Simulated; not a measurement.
# SiC2N4: field gradients as cell or settings change, part 2 of 4

Aim: follow the field gradients at the nuclei of SiC2N4 through further changes. The cell is an entry of the Crystallography Open Database (COD). Its positions were relaxed in an earlier run. Planned: z stretched by -3 %, ions relaxed; z stretched by -2 %, ions relaxed; z stretched by -1 %, ions relaxed; z stretched by +1 %, ions relaxed.

DFT, PBE, plane-wave PAW, default files, scalar-relativistic.

### Step 3. Z stretched by -2 %, ions relaxed

The input, input.yaml:

```yaml
crystal:
  lattice:
    - [6.1885, 0.0, 0.0]
    - [0.0, 6.1885, 0.0]
    - [0.0, 0.0, 6.06473]
  atoms:
    - { symbol: Si, position: [0.0, 0.0, 0.0] }
    - { symbol: Si, position: [0.5, 0.5, 0.5] }
    - { symbol: C, position: [0.75, 0.75, 0.75] }
    - { symbol: C, position: [0.75, 0.25, 0.25] }
    - { symbol: C, position: [0.25, 0.25, 0.75] }
    - { symbol: C, position: [0.25, 0.75, 0.25] }
    - { symbol: "N", position: [0.8567194649, 0.8567194649, 0.8567194649] }
    - { symbol: "N", position: [0.6432805351, 0.3567194649, 0.3567194649] }
    - { symbol: "N", position: [0.1432805351, 0.1432805351, 0.8567194649] }
    - { symbol: "N", position: [0.3567194649, 0.6432805351, 0.3567194649] }
    - { symbol: "N", position: [0.8567194649, 0.1432805351, 0.1432805351] }
    - { symbol: "N", position: [0.6432805351, 0.6432805351, 0.6432805351] }
    - { symbol: "N", position: [0.1432805351, 0.8567194649, 0.1432805351] }
    - { symbol: "N", position: [0.3567194649, 0.3567194649, 0.6432805351] }
kpoints:
  mp_grid: { grid: [5, 5, 5] }
scf:
  occupations: { method: fermi_dirac, width: 0.02 }
hamiltonian:
  xc: pbe
  pseudopotentials: { kind: paw }
output:
  forces: true
  stress: true
  populations: true
  efg:
    quadrupole_moments_barn: { "N": 0.02044 }
    contact_densities: true
  write_density: true
  write_potential: true
  elf: true
  volumetric_format: npy
relax:
  f_tol: 0.02
  max_steps: 60
```

Command:

```console
$ dft run input.yaml --threads 4 --pin off --max-ram 8192MiB --backend cpu --events-out ev --progress --plain --runs-dir out
```

What it wrote:

```text
Warning: output.stress: scf.convergence.dr2_threshold = 1e-7 eV (the SCF's general default) is looser than the 1.4e-9 eV advised for a printed stress (1e-10 eV for each atom of the cell: 14). What an SCF threshold leaves in a stress goes as its square root, and in the free energy as the threshold itself, and one threshold admits the most on a small cell: of the crystals measured, under no hybrid functional and no lock of the moments, on runs that ended without the residual-converged pass, on stresses that held no estimate of that error, the worst erred by over 100 MPa in a component at 1e-7 eV an atom and by under 5 at 1e-10. Every solve of this run answers to scf.convergence.dr2_threshold, and the tensor of one is reported: a single SCF on the reported geometry and on this run's grids (its basis.xc_grid and basis.ecutrho_ratio typed), with scf.convergence.dr2_threshold at 1.4e-9 eV or tighter, prints it and tightens no other solve. Else set scf.convergence.dr2_threshold to 1.4e-9 eV or tighter. The threshold is an SCF's pass mark: one that does not reach it within its budget of iterations ends unconverged, or closes short of it on a stop that the run arms, and scf.convergence.dr2_threshold's page says what that costs each kind of run
Warning: RAYON_NUM_THREADS=4 ignored (pool sized by the plan → 4); use --threads N
Engine: dft, aarch64-unknown-linux-gnu
Pseudopotentials: kind: paw
Pseudopotential: Si, paw, valence charge 4, recommended cutoff 420 eV (normal), Si.paw
Pseudopotential: C, paw, valence charge 4, recommended cutoff 420 eV (normal), C.paw
Pseudopotential: N, paw, valence charge 5, recommended cutoff 420 eV (normal), N.paw
Functional definition: PBE
  parameter kappa = 0.804
  parameter beta = 0.06672455060314922
  exchange = pbe_x(kappa = kappa, mu = beta*pi^2/3)
  correlation = pbe_c(beta = beta)
Crystal: 14 atoms, lattice volume = 232.264 Å³
Basis set: ecut = 420 eV, 4553 PW (Γ), exchange–correlation on 90×90×90 points (8 copies of the dense FFT grid, shifted against one another)
Bands: 46, of which v1, the nominal top of the filled ones, is band 32 counted from 1 (31 counted from 0)
Symmetry: 16 space group operations
Space group: P42/nnm (ITA 134), of the structure as read, at distance tolerance 6.1e-5 Å
k-points: 18 of 125
Non-local potential: Si, projectors of the file, l = 0: 2, l = 1: 2, l = 2: 2
Non-local potential: C, projectors of the file, l = 0: 2, l = 1: 2, l = 2: 1
Non-local potential: N, projectors of the file, l = 0: 2, l = 1: 2, l = 2: 1
PAW form: soft (Blöchl's): semilocal exchange-correlation on the pseudo side does not see the compensation charge
PAW one-centre angular grid: Si, 110 points (default); XC on 64 Gauss nodes
PAW one-centre angular grid: C, 110 points (default); XC on 64 Gauss nodes
PAW one-centre angular grid: N, 110 points (default); XC on 64 Gauss nodes
Initial density: superposition of atomic densities (neutral atoms: chi_scale 0, normalization atom), corrected by the library's trained network
Initial wavefunctions: pseudopotential atomic-orbital guess
Functional: x = pbe(κ = 0.804, μ = 0.2195149727645171), c = pbe(β = 0.06672455060314922)
SCF iter   1: F=—  HF=-5342.502099 eV  |F-HF|=—  |Δ(HF+E_count)|=         —  Δρ=5.92e-3  dr2=6.24e-2  ethr=1.77e-3  ⟨swp⟩=8.3  Hψ=4627  notcnv=0  defer=23
preconditioner: auto → Resta (q_TF=auto, 2.201 Å⁻¹)  ε∞=2.6  [insulator: Δε(μ)=4.151 eV  Ē_g=15.400 eV  σ=0.020 eV  W_gap=1.00  n_scr=32 (ndim 8)  ℏωp=19.5 eV  f_vac=0.355  D(μ)=0.00/eV (n_scr^D=0)  ε∞_Penn≈2.6]
SCF iter   2: F=—  HF=-5342.501726 eV  |F-HF|=—  |Δ(HF+E_count)|=   3.73e-4  Δρ=2.77e-3  dr2=1.08e-2  ethr=9.75e-5  ⟨swp⟩=3.1  Hψ=1572  notcnv=0  defer=139
SCF iter   3: F=—  HF=-5342.506322 eV  |F-HF|=—  |Δ(HF+E_count)|=   4.60e-3  Δρ=6.77e-4  dr2=7.52e-4  ethr=1.69e-5  ⟨swp⟩=2.0  Hψ=1234  notcnv=0  defer=139
SCF iter   4: F=—  HF=-5342.506693 eV  |F-HF|=—  |Δ(HF+E_count)|=   3.71e-4  Δρ=1.75e-4  dr2=6.17e-5  ethr=1.17e-6  ⟨swp⟩=2.0  Hψ=1352  notcnv=0  defer=139
iter 5 did not close the SCF: its close was put off for the readings that it lacked (scf_convergence_deferred on its scf_iter line)
SCF iter   5: F=-5342.506752 eV  HF=-5342.506749 eV  |F-HF|=2.62e-6  |Δ(HF+E_count)|=   5.60e-5  Δρ=5.07e-5  dr2=6.40e-6  ethr=9.65e-8  ⟨swp⟩=2.1  Hψ=1174  notcnv=0  defer=139
SCF iter   6: F=-5342.506754 eV  HF=-5342.506754 eV  |F-HF|=7.40e-8  |Δ(HF+E_count)|=   4.70e-6  Δρ=1.00e-5  dr2=3.12e-7  ethr=1.00e-8  ⟨swp⟩=8.3  Hψ=5840  notcnv=0
SCF 1 converged in 6 iterations: F = -5342.506754 eV  dr2 = 3.12e-7
relax step   1: F+E_penalty+E_count = -5342.50675375 eV  Δ(F+E_penalty+E_count) = +0.000e0 eV  max|allowed force component| = 2.610e-1 eV/Å  Δτ_max = 0.0000 Å  (6 SCF iters, dr2 threshold 1.00e-5 eV, accepted)
Initial density: handed on by an earlier stage of this run
Initial wavefunctions: those handed on with the density
iter 1 solved again at ethr=2.46e-6 eV; its pass at ethr=3.10e-3 eV (dr2=1.58e-3 eV) is discarded
SCF iter   1: F=—  HF=-5342.510677 eV  |F-HF|=—  |Δ(HF+E_count)|=         —  Δρ=7.36e-4  dr2=1.62e-3  ethr=2.46e-6  ⟨swp⟩=1.1  Hψ=2284  notcnv=0  defer=140
preconditioner: auto → Resta (q_TF=auto, 2.201 Å⁻¹)  ε∞=2.6  [insulator: Δε(μ)=4.138 eV  Ē_g=15.374 eV  σ=0.020 eV  W_gap=1.00  n_scr=32 (ndim 8)  ℏωp=19.5 eV  f_vac=0.354  D(μ)=0.00/eV (n_scr^D=0)  ε∞_Penn≈2.6]
SCF iter   2: F=—  HF=-5342.510155 eV  |F-HF|=—  |Δ(HF+E_count)|=   5.22e-4  Δρ=2.43e-4  dr2=8.30e-5  ethr=2.46e-6  ⟨swp⟩=2.0  Hψ=1054  notcnv=0  defer=140
SCF iter   3: F=—  HF=-5342.510140 eV  |F-HF|=—  |Δ(HF+E_count)|=   1.57e-5  Δρ=7.11e-5  dr2=5.52e-6  ethr=6.65e-9  ⟨swp⟩=11.8  Hψ=7222  notcnv=0
SCF iter   4: F=-5342.510139 eV  HF=-5342.510139 eV  |F-HF|=2.36e-7  |Δ(HF+E_count)|=   8.82e-7  Δρ=2.49e-5  dr2=8.53e-7  ethr=6.65e-9  ⟨swp⟩=10.1  Hψ=5691  notcnv=0
SCF 2 converged in 4 iterations: F = -5342.510139 eV  dr2 = 8.53e-7
relax step   2: F+E_penalty+E_count = -5342.51013855 eV  Δ(F+E_penalty+E_count) = -3.385e-3 eV  max|allowed force component| = 6.929e-2 eV/Å  Δτ_max = 0.0019 Å  (4 SCF iters, dr2 threshold 4.26e-6 eV, accepted)
SCF iter   1: F=—  HF=-5342.511590 eV  |F-HF|=—  |Δ(HF+E_count)|=         —  Δρ=3.36e-4  dr2=2.53e-4  ethr=1.88e-5  ⟨swp⟩=3.4  Hψ=1351  notcnv=0  defer=139
preconditioner: auto → Resta (q_TF=auto, 2.201 Å⁻¹)  ε∞=2.6  [insulator: Δε(μ)=4.143 eV  Ē_g=15.372 eV  σ=0.020 eV  W_gap=1.00  n_scr=32 (ndim 8)  ℏωp=19.5 eV  f_vac=0.353  D(μ)=0.00/eV (n_scr^D=0)  ε∞_Penn≈2.6]
SCF iter   2: F=—  HF=-5342.511500 eV  |F-HF|=—  |Δ(HF+E_count)|=   9.02e-5  Δρ=1.48e-4  dr2=3.91e-5  ethr=3.95e-7  ⟨swp⟩=2.4  Hψ=1450  notcnv=0  defer=139
SCF iter   3: F=—  HF=-5342.511398 eV  |F-HF|=—  |Δ(HF+E_count)|=   1.01e-4  Δρ=4.81e-5  dr2=3.76e-6  ethr=6.12e-8  ⟨swp⟩=2.3  Hψ=1230  notcnv=0  defer=139
SCF iter   4: F=—  HF=-5342.511397 eV  |F-HF|=—  |Δ(HF+E_count)|=   8.98e-7  Δρ=1.25e-5  dr2=2.41e-7  ethr=5.88e-9  ⟨swp⟩=2.0  Hψ=1240  notcnv=0  defer=139
SCF iter   5: F=-5342.511397 eV  HF=-5342.511397 eV  |F-HF|=1.93e-9  |Δ(HF+E_count)|=   1.65e-8  Δρ=2.77e-6  dr2=2.26e-8  ethr=1.56e-10  ⟨swp⟩=9.0  Hψ=4896  notcnv=0
SCF 3 converged in 5 iterations: F = -5342.511397 eV  dr2 = 2.26e-8
relax step   3: F+E_penalty+E_count = -5342.51139737 eV  Δ(F+E_penalty+E_count) = -1.259e-3 eV  max|allowed force component| = 1.282e-1 eV/Å  Δτ_max = 0.0016 Å  (5 SCF iters, accepted)
[... from here on, the SCF cycles and remarks between the steps are left out ...]
relax step   4: F+E_penalty+E_count = -5342.52812385 eV  Δ(F+E_penalty+E_count) = -1.673e-2 eV  max|allowed force component| = 6.706e-1 eV/Å  Δτ_max = 0.0227 Å  (6 SCF iters, dr2 threshold 1.16e-6 eV, accepted)
relax step   5: F+E_penalty+E_count = -5342.57631479 eV  Δ(F+E_penalty+E_count) = -4.819e-2 eV  max|allowed force component| = 7.542e-1 eV/Å  Δτ_max = 0.0219 Å  (4 SCF iters, dr2 threshold 1.00e-4 eV, accepted)
relax step   6: F+E_penalty+E_count = -5342.70231841 eV  Δ(F+E_penalty+E_count) = -1.260e-1 eV  max|allowed force component| = 1.006e0 eV/Å  Δτ_max = 0.0414 Å  (5 SCF iters, dr2 threshold 1.00e-4 eV, accepted)
relax step   7: F+E_penalty+E_count = -5342.98580548 eV  Δ(F+E_penalty+E_count) = -2.835e-1 eV  max|allowed force component| = 9.881e-1 eV/Å  Δτ_max = 0.0619 Å  (5 SCF iters, dr2 threshold 1.00e-4 eV, accepted)
relax step   8: F+E_penalty+E_count = -5343.48836515 eV  Δ(F+E_penalty+E_count) = -5.026e-1 eV  max|allowed force component| = 3.732e-1 eV/Å  Δτ_max = 0.1089 Å  (5 SCF iters, dr2 threshold 1.00e-4 eV, accepted)
relax step   9: F+E_penalty+E_count = -5343.62000605 eV  Δ(F+E_penalty+E_count) = -1.316e-1 eV  max|allowed force component| = 8.718e-2 eV/Å  Δτ_max = 0.0630 Å  (5 SCF iters, dr2 threshold 1.99e-5 eV, accepted)
relax step  10: F+E_penalty+E_count = -5343.62200778 eV  Δ(F+E_penalty+E_count) = -2.002e-3 eV  max|allowed force component| = 1.109e-3 eV/Å  Δτ_max = 0.0080 Å  (5 SCF iters, dr2 threshold 4.75e-7 eV, accepted)
iter 1 solved again at ethr=4.29e-10 eV; its pass at ethr=3.10e-3 eV (dr2=2.75e-7 eV) is discarded
SCF iter   1: F=—  HF=-5343.622013 eV  |F-HF|=—  |Δ(HF+E_count)|=         —  Δρ=9.59e-6  dr2=2.75e-7  ethr=4.29e-10  ⟨swp⟩=1.0  Hψ=2090  notcnv=0  defer=144
preconditioner: auto → Resta (q_TF=auto, 2.201 Å⁻¹)  ε∞=2.7  [insulator: Δε(μ)=3.978 eV  Ē_g=14.914 eV  σ=0.020 eV  W_gap=1.00  n_scr=32 (ndim 8)  ℏωp=19.5 eV  f_vac=0.331  D(μ)=0.00/eV (n_scr^D=0)  ε∞_Penn≈2.7]
SCF iter   2: F=-5343.622008 eV  HF=-5343.622008 eV  |F-HF|=3.05e-8  |Δ(HF+E_count)|=   5.41e-6  Δρ=5.48e-6  dr2=9.64e-8  ethr=1.56e-10  ⟨swp⟩=7.9  Hψ=5215  notcnv=0
SCF 11 converged in 2 iterations: F = -5343.622008 eV  dr2 = 9.64e-8
relax step  11: F+E_penalty+E_count = -5343.62200781 eV  Δ(F+E_penalty+E_count) = -3.531e-8 eV  max|allowed force component| = 9.821e-4 eV/Å  Δτ_max = 0.0000 Å  (2 SCF iters, accepted)
NSCF: frozen V_eff on 18 k-points
the band table was solved once a step of the walk had ended and its energy, with any forces and stress, was formed, with the checks that follow a solve (4933 applications of the Hamiltonian). They found nothing against the state; the energy, forces and stress were not computed again (output.eigenvalues in the input reference)
SCF converged after 2 iterations
Free energy (F): -5343.622008 eV
Harris-Foulkes:  -5343.622008 eV  (|F-HF|=3.05e-8)
Internal energy: -5343.622008 eV  (E = F + TS)
E sigma→0 (E₀):  -5343.622008 eV
Fermi energy:    2.913239 eV
--- Per-component energies (eV) ---
  E_band       = -475.428048
  E_kinetic    = 1560.593224
  E_local      = -4757.769995  (includes V_loc(G=0)·N_el)
  E_nonlocal   = 554.295461
  E_hartree    = 1659.278762
  E_xc         = -788.914894
  E_vxc        = -948.228134  (∫ρ·V_xc dr)
  E_paw        = -2456.762638  (= ΣΔE_a)
  E_vpaw       = -202.883948  (= ΣTr[D̂ρ^β])
  E_aug_tail   = 0.000910  (compensation charges beyond the density's cutoff)
  E_ewald      = -1114.342838
  E_smearing   = -0.000000  (= −TS)
  E_closure    = -0.000000  (closes the sum)
  Σ components = -5343.622008   (vs F -5343.622008, Δ=0.00e0)
--- Forces (eV/Å), atoms counted from 1 ---
  atom   1  Si     0.00000000     0.00000000     0.00000000
  atom   2  Si     0.00000000     0.00000000     0.00000000
  atom   3  C      0.00000000     0.00000000     0.00000000
  atom   4  C      0.00000000    -0.00000000    -0.00000000
  atom   5  C      0.00000000     0.00000000    -0.00000000
  atom   6  C      0.00000000    -0.00000000     0.00000000
  atom   7  N      0.00085042     0.00085042     0.00098214
  atom   8  N     -0.00085042     0.00085042     0.00098214
  atom   9  N     -0.00085042    -0.00085042     0.00098214
  atom  10  N      0.00085042    -0.00085042     0.00098214
  atom  11  N      0.00085042    -0.00085042    -0.00098214
  atom  12  N     -0.00085042    -0.00085042    -0.00098214
  atom  13  N     -0.00085042     0.00085042    -0.00098214
  atom  14  N      0.00085042     0.00085042    -0.00098214
  max |Σ_I F_I| component: 1.04e-17 eV/Å
--- Stress (GPa, compression-positive) ---
       37.780886       0.000000       0.000000
        0.000000      37.780886       0.000000
        0.000000       0.000000      19.584862
  P = ⅓ Tr σ = 31.7155 GPa (317.155 kbar)
--- PAW observables at the nuclei: V_zz in 10²¹ V/m², potentials from the cell's mean, atoms counted from 1 ---
  atom   1  Si V_zz =    -4.133513   η = 0.0000   by run symmetry: allowed
            electrostatic potential = -1353.363008 V   contact ρ = 12802.821237 e/Å³
  atom   2  Si V_zz =    -4.133513   η = 0.0000   by run symmetry: allowed
            electrostatic potential = -1353.363008 V   contact ρ = 12802.821237 e/Å³
  atom   3  C  V_zz =    -3.867832   η = 0.0255   by run symmetry: allowed
            electrostatic potential = -407.679042 V   contact ρ = 869.984337 e/Å³
  atom   4  C  V_zz =    -3.867832   η = 0.0255   by run symmetry: allowed
            electrostatic potential = -407.679042 V   contact ρ = 869.984337 e/Å³
  atom   5  C  V_zz =    -3.867832   η = 0.0255   by run symmetry: allowed
            electrostatic potential = -407.679042 V   contact ρ = 869.984337 e/Å³
  atom   6  C  V_zz =    -3.867832   η = 0.0255   by run symmetry: allowed
            electrostatic potential = -407.679042 V   contact ρ = 869.984337 e/Å³
  atom   7  N  V_zz =    +1.976278   η = 0.3236   by run symmetry: allowed   C_q = +0.9767 MHz
            electrostatic potential = -508.538582 V   contact ρ = 1413.398538 e/Å³
  atom   8  N  V_zz =    +1.976278   η = 0.3236   by run symmetry: allowed   C_q = +0.9767 MHz
            electrostatic potential = -508.538582 V   contact ρ = 1413.398538 e/Å³
  atom   9  N  V_zz =    +1.976278   η = 0.3236   by run symmetry: allowed   C_q = +0.9767 MHz
            electrostatic potential = -508.538582 V   contact ρ = 1413.398538 e/Å³
  atom  10  N  V_zz =    +1.976278   η = 0.3236   by run symmetry: allowed   C_q = +0.9767 MHz
            electrostatic potential = -508.538582 V   contact ρ = 1413.398538 e/Å³
  atom  11  N  V_zz =    +1.976278   η = 0.3236   by run symmetry: allowed   C_q = +0.9767 MHz
            electrostatic potential = -508.538582 V   contact ρ = 1413.398538 e/Å³
  atom  12  N  V_zz =    +1.976278   η = 0.3236   by run symmetry: allowed   C_q = +0.9767 MHz
            electrostatic potential = -508.538582 V   contact ρ = 1413.398538 e/Å³
  atom  13  N  V_zz =    +1.976278   η = 0.3236   by run symmetry: allowed   C_q = +0.9767 MHz
            electrostatic potential = -508.538582 V   contact ρ = 1413.398538 e/Å³
  atom  14  N  V_zz =    +1.976278   η = 0.3236   by run symmetry: allowed   C_q = +0.9767 MHz
            electrostatic potential = -508.538582 V   contact ρ = 1413.398538 e/Å³
--- Band table (eV; the first three rows and the last of 18) ---
  k-point 0: bands = ["-18.4234", "-17.8966", "-17.7127", "-17.7127", "-17.0480", "-16.2026", "-15.8407", "-15.8407", "-11.3094", "-10.1335", "-9.0218", "-8.0581", "-6.3456", "-6.3456", "-6.2087", "-6.2087", "-5.1077", "-4.5908", "-4.4314", "-4.4314", "-4.4309", "-3.9880", "-2.9663", "-2.9663", "-2.1565", "-1.6513", "-1.6513", "-0.8214", "-0.4172", "0.7549", "0.9211", "0.9211", "4.9160", "5.0628", "5.0628", "5.2473", "7.2825", "7.5562", "8.2981", "8.8310", "8.8310", "8.8441", "8.8441", "9.0754", "9.0902", "9.6251"]
  k-point 1: bands = ["-18.3881", "-17.9773", "-17.7125", "-17.7125", "-16.9412", "-16.2733", "-15.8407", "-15.8407", "-11.2210", "-10.3052", "-8.8659", "-8.1215", "-6.3820", "-6.3820", "-6.1775", "-6.1775", "-5.0521", "-4.5416", "-4.5083", "-4.4389", "-4.4389", "-4.0567", "-2.9703", "-2.9703", "-2.0329", "-1.5767", "-1.5767", "-0.9597", "-0.3036", "0.6396", "0.8226", "0.8226", "5.1458", "5.2127", "5.2127", "5.4299", "7.0644", "7.7053", "7.7871", "8.5272", "8.5272", "8.9310", "9.0430", "9.0430", "9.1334", "9.5219"]
  k-point 2: bands = ["-18.2874", "-18.1376", "-17.7123", "-17.7123", "-16.7088", "-16.4613", "-15.8406", "-15.8406", "-10.9801", "-10.6457", "-8.5711", "-8.3020", "-6.4241", "-6.4241", "-6.1442", "-6.1442", "-4.8998", "-4.6940", "-4.4501", "-4.4501", "-4.4065", "-4.2229", "-2.9767", "-2.9767", "-1.7113", "-1.4462", "-1.4462", "-1.3057", "-0.0123", "0.3450", "0.6564", "0.6564", "5.4913", "5.4913", "5.7761", "5.8859", "6.5623", "6.8039", "8.0627", "8.0627", "8.0885", "8.5551", "9.2651", "9.4835", "9.5525", "9.5525"]
  k-point 17: bands = ["-18.3619", "-17.9326", "-17.7918", "-17.7216", "-16.9370", "-16.2122", "-15.9017", "-15.8379", "-11.2291", "-10.2333", "-8.9396", "-8.1452", "-6.3704", "-6.3434", "-6.2642", "-6.2638", "-4.7790", "-4.6447", "-4.5332", "-4.5296", "-4.3230", "-3.9693", "-3.2635", "-2.9735", "-1.8246", "-1.4442", "-1.3116", "-0.8372", "-0.5287", "0.5036", "0.7004", "0.9166", "4.8995", "5.1666", "5.4379", "6.8344", "7.1507", "7.3170", "7.6066", "7.9569", "8.1412", "8.2090", "8.5443", "8.7762", "8.8559", "9.1092"]
--- Relaxed structure (11 steps of the walk, 11 accepted, 0 SCFs on fresh bases) ---
  F+E_penalty+E_count = -5343.62200781 eV   max|allowed force component| = 9.821e-4 eV/Å
  atoms:
    - { symbol: Si, position: [-3.253645181110478e-20, -3.003364782563523e-20, -5.541923110682691e-19] }
    - { symbol: Si, position: [0.5, 0.5, 0.5] }
    - { symbol: C, position: [0.75, 0.75, 0.75] }
    - { symbol: C, position: [0.75, 0.25, 0.25] }
    - { symbol: C, position: [0.25, 0.25, 0.75] }
    - { symbol: C, position: [0.25, 0.75, 0.25] }
    - { symbol: N, position: [0.875749072155901, 0.875749072155901, 0.8099699155451267] }
    - { symbol: N, position: [0.6242509278440993, 0.3757490721559008, 0.30996991554512693] }
    - { symbol: N, position: [0.12425092784409918, 0.12425092784409918, 0.8099699155451267] }
    - { symbol: N, position: [0.3757490721559008, 0.6242509278440993, 0.30996991554512693] }
    - { symbol: N, position: [0.875749072155901, 0.12425092784409918, 0.1900300844548731] }
    - { symbol: N, position: [0.6242509278440993, 0.6242509278440993, 0.6900300844548732] }
    - { symbol: N, position: [0.12425092784409918, 0.875749072155901, 0.1900300844548731] }
    - { symbol: N, position: [0.3757490721559008, 0.3757490721559008, 0.6900300844548732] }
--- Löwdin populations: 14 sites ---
  site symbol       q [e]
     0     Si      2.3482
     1     Si      2.3482
     2      C      3.5553
     3      C      3.5553
     4      C      3.5553
     5      C      3.5553
     6      N      5.5047
     7      N      5.5047
     8      N      5.5047
     9      N      5.5047
    10      N      5.5047
    11      N      5.5047
    12      N      5.5047
    13      N      5.5047
  spilling = 0.016328 (of n_electrons = 64.000000)
```

Wall time 37 s (4 threads of Arm Neoverse V1, shared host); peak memory 0.7 GiB.

Step by step:

| step | energy change (eV) | largest force component (eV/Å) |
| --- | --- | --- |
| 1 | 0.0000 | 0.261 |
| 2 | -0.0034 | 0.069 |
| 3 | -0.0046 | 0.128 |
| 4 | -0.0214 | 0.671 |
| 5 | -0.0696 | 0.754 |
| 6 | -0.1956 | 1.006 |
| 7 | -0.4791 | 0.988 |
| 8 | -0.9816 | 0.373 |
| 9 | -1.1133 | 0.087 |
| 10 | -1.1153 | 0.001 |
| 11 | -1.1153 | 0.001 |

Largest displacement: 0.329 Å (atom 7 and its like, N); mean 0.188 Å.

State: gap on the mesh 3.98 eV, largest force 0.002 eV/Å, pressure 31.7 GPa.

What changed since step 2 (V_zz in 10²¹ V/m²):

| site | atoms | V_zz, step 2 | V_zz, step 3 | η, step 2 | η, step 3 |
| --- | --- | --- | --- | --- | --- |
| Si | 1, 2 | -4.28 | -4.13 | 0.00 | 0.00 |
| C | 3, 4, 5, … | -3.95 | -3.87 | 0.01 | 0.03 |
| N | 7, 8, 9, … | 1.90 | 1.98 | 0.31 | 0.32 |

The sizes of the gradients above 0.15 moved by 3 % in the median, 4 % at the site that moves most (small gradients counted from 0.15; N, 1.90 to 1.98).

[end of part 2 of 4]
